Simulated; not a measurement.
**C₆H₃ClZr: a few steps of dynamics**

What does C₆H₃ClZr do in its first 100 fs with a Nosé-Hoover thermostat, with the temperature set to 300 K?

The runs use an electronic-structure code, Gaussian basis; revPBE/def2-SVP.

### 1 The relaxed structure

An earlier PBE0-D4 in a triple-zeta def2 set relaxation fixed the geometry. Zr takes the def2 core potential; no spin-orbit term is included.

SMILES `C#[C][Zr]([Cl])([C]#C)[C]#C`, 11 atoms, charge 0, spin multiplicity 1.

Atoms are counted from 1 here; the program's logs count them from 0.

Bond lengths: C1–C2 1.216 Å, C1–H9 1.067 Å, C2–Zr3 2.163 Å, Zr3–Cl4 2.325 Å, Zr3–C5 2.163 Å, Zr3–C7 2.163 Å, C5–C6 1.216 Å, C6–H10 1.067 Å, C7–C8 1.216 Å, C8–H11 1.067 Å. Angles: C2–C1–H9 179.9°, C1–C2–Zr3 179.0°, C2–Zr3–Cl4 109.8°, C2–Zr3–C5 109.1°, C2–Zr3–C7 109.1°, Cl4–Zr3–C5 109.8°, Cl4–Zr3–C7 109.8°, C5–Zr3–C7 109.1°, Zr3–C5–C6 179.1°, C5–C6–H10 179.9°, Zr3–C7–C8 179.1°, C7–C8–H11 179.9°.

### 2 Dynamics

File in.yaml:

```yaml
crystal:
  periodic: [false, false, false]
  atoms:
    - {symbol: C, position_ang: [2.868767, -0.642702, -1.269723]}
    - {symbol: C, position_ang: [1.893299, -0.156638, -0.729796]}
    - {symbol: Zr, position_ang: [0.141081, 0.676405, 0.226103]}
    - {symbol: Cl, position_ang: [0.591307, 2.839576, 0.950939]}
    - {symbol: C, position_ang: [-0.402998, -0.563577, 1.912581]}
    - {symbol: C, position_ang: [-0.711247, -1.276215, 2.848778]}
    - {symbol: C, position_ang: [-1.493280, 0.702865, -1.190269]}
    - {symbol: C, position_ang: [-2.411728, 0.699142, -1.987621]}
    - {symbol: H, position_ang: [3.724425, -1.070454, -1.743418]}
    - {symbol: H, position_ang: [-0.981626, -1.902826, 3.669620]}
    - {symbol: H, position_ang: [-3.218010, 0.694404, -2.687195]}
basis:
  gaussian: {orbitals: def2-SVP}
hamiltonian: {xc: {name: revPBE}}
md: {timestep: 2 fs, n_steps: 50, ensemble: nvt_nose_hoover, temperature: 300, initial_velocities: maxwell_boltzmann, seed: 562}
```

Run with:

```bash
$ dft run in.yaml --threads 4 --pin off --events-out ev --progress --plain --max-ram 11315MiB
```

The log of the run (excerpt; [...] marks lines left out):

```text
Functional definition: revPBE
  name "revPBE"
  cite "Zhang & Yang, Phys. Rev. Lett. 80, 890 (1998) doi:10.1103/PhysRevLett.80.890"
  cite "Perdew, Burke & Ernzerhof, Phys. Rev. Lett. 77, 3865 (1996) doi:10.1103/PhysRevLett.77.3865"
[...]
1595 factors; their error is unknown
[...]
mean field -20059.54249052 eV, -737.1745896804 hartree, gradient 7.8e-6 eV, S^2 0.000000; 0 other end points of the search recorded, 0 dependent functions left out
[...]
reference -20059.54259214 eV, -737.1745934150 hartree; 34, 34 occupied and 114, 114 virtual orbitals, 1595 factors
md step     0: t =     0.00 fs  T =   300.0 K  F+E_penalty+E_count = -20059.54249052 eV  E_kin = 0.349002 eV  conserved = -20059.19348853 eV  (33 SCF iters)
[...]
md step    12: t =    24.00 fs  T =   209.5 K  F+E_penalty+E_count = -20059.43297904 eV  E_kin = 0.243778 eV  conserved = -20059.19115170 eV  (33 SCF iters)
[...]
md step    24: t =    48.00 fs  T =   199.7 K  F+E_penalty+E_count = -20059.40056958 eV  E_kin = 0.232330 eV  conserved = -20059.17919749 eV  (33 SCF iters)
[...]
md step    36: t =    72.00 fs  T =   247.9 K  F+E_penalty+E_count = -20059.41898499 eV  E_kin = 0.288430 eV  conserved = -20059.16749523 eV  (34 SCF iters)
[...]
md step    48: t =    96.00 fs  T =   262.4 K  F+E_penalty+E_count = -20059.40497095 eV  E_kin = 0.305263 eV  conserved = -20059.17545037 eV  (34 SCF iters)
[...]
md step    49: t =    98.00 fs  T =   241.7 K  F+E_penalty+E_count = -20059.39328169 eV  E_kin = 0.281125 eV  conserved = -20059.19153941 eV  (33 SCF iters)
[...]
md step    50: t =   100.00 fs  T =   231.2 K  F+E_penalty+E_count = -20059.35220450 eV  E_kin = 0.268942 eV  conserved = -20059.16611807 eV  (36 SCF iters)
Total energy: -20059.35230633 eV, -737.1676005402 hartree
Atom 0 at     3.087710    -0.556275    -0.964936 Å, force    -1.803751     0.223421     0.416708 eV/Å
Atom 1 at     1.896415    -0.366715    -0.690131 Å, force    -1.398166     1.046271     0.508352 eV/Å
Atom 2 at     0.093020     0.669250     0.202929 Å, force     0.487754    -1.054251    -0.732649 eV/Å
Atom 3 at     0.623787     2.876664     0.870083 Å, force    -0.050808    -0.096418     0.011514 eV/Å
Atom 4 at    -0.314088    -0.685656     1.868486 Å, force     0.192332     0.900018    -0.869007 eV/Å
Atom 5 at    -0.540619    -1.366543     2.870393 Å, force    -0.246409    -0.272716     0.410406 eV/Å
Atom 6 at    -1.622497     0.627578    -1.207876 Å, force     2.011756    -0.314178     1.466181 eV/Å
Atom 7 at    -2.523617     0.991207    -1.951627 Å, force    -0.681238     0.152903    -0.249845 eV/Å
Atom 8 at     4.059345    -0.849724    -1.129746 Å, force     2.397883    -0.582126    -0.542489 eV/Å
Atom 9 at    -0.802923    -1.950049     3.730668 Å, force    -0.019455    -0.311621     0.395387 eV/Å
Atom 10 at    -3.390140     1.285363    -2.476749 Å, force    -0.889898     0.308696    -0.814560 eV/Å
Dipole moment:    -0.117022    -0.109356     0.076109 e Å
```

Run time: 1.7 min. Hardware: 4 threads of Arm Neoverse V1, shared host.

### 3 The trajectory

One row in 4; energies are counted from the first frame:

```
time (fs)  T (K)  potential (meV)  conserved (meV)  C2–Zr3 (Å)
      0.0    300              0.0             0.00       2.163
      8.0    199            142.0            24.45       2.140
     16.0    185            154.8            20.75       2.199
     24.0    210            109.5             2.34       2.198
     32.0     95            255.3            13.56       2.249
     40.0     70            296.0            22.88       2.206
     48.0    200            141.9            14.29       2.198
     56.0    175            167.2             4.09       2.123
     64.0    184            170.7             9.66       2.134
     72.0    248            123.5            25.99       2.109
     80.0    224            144.1             5.68       2.180
     88.0    223            156.6             5.27       2.193
     96.0    262            137.5            18.04       2.259
```

Positions (Å) and forces (eV/Å) at 100.0 fs:

```xyz
11

C     3.088   -0.556   -0.965   -1.804    0.223    0.417
C     1.896   -0.367   -0.690   -1.398    1.046    0.508
Zr    0.093    0.669    0.203    0.488   -1.054   -0.733
Cl    0.624    2.877    0.870   -0.051   -0.096    0.012
C    -0.314   -0.686    1.868    0.192    0.900   -0.869
C    -0.541   -1.367    2.870   -0.246   -0.273    0.410
C    -1.622    0.628   -1.208    2.012   -0.314    1.466
C    -2.524    0.991   -1.952   -0.681    0.153   -0.250
H     4.059   -0.850   -1.130    2.398   -0.582   -0.542
H    -0.803   -1.950    3.731   -0.019   -0.312    0.395
H    -3.390    1.285   -2.477   -0.890    0.309   -0.815
```

### 4 Results

```
                              quantity                          value
                                length             50 steps of 2.0 fs
     temperature, first and last frame                     300, 231 K
              temperature, second half  mean 239 K, from 138 to 326 K
                swing of the potential                        316 meV
largest change of the conserved energy                      27.37 meV
                       range of C2–Zr3               2.109 to 2.267 Å
```

**Reading.** The temperature starts at 300 K and ranges from 70 to 326 K; in so small a system it swings widely. C2–Zr3 swings most, by 0.16 Å; no bond breaks. A run of 100 fs gives no averages.
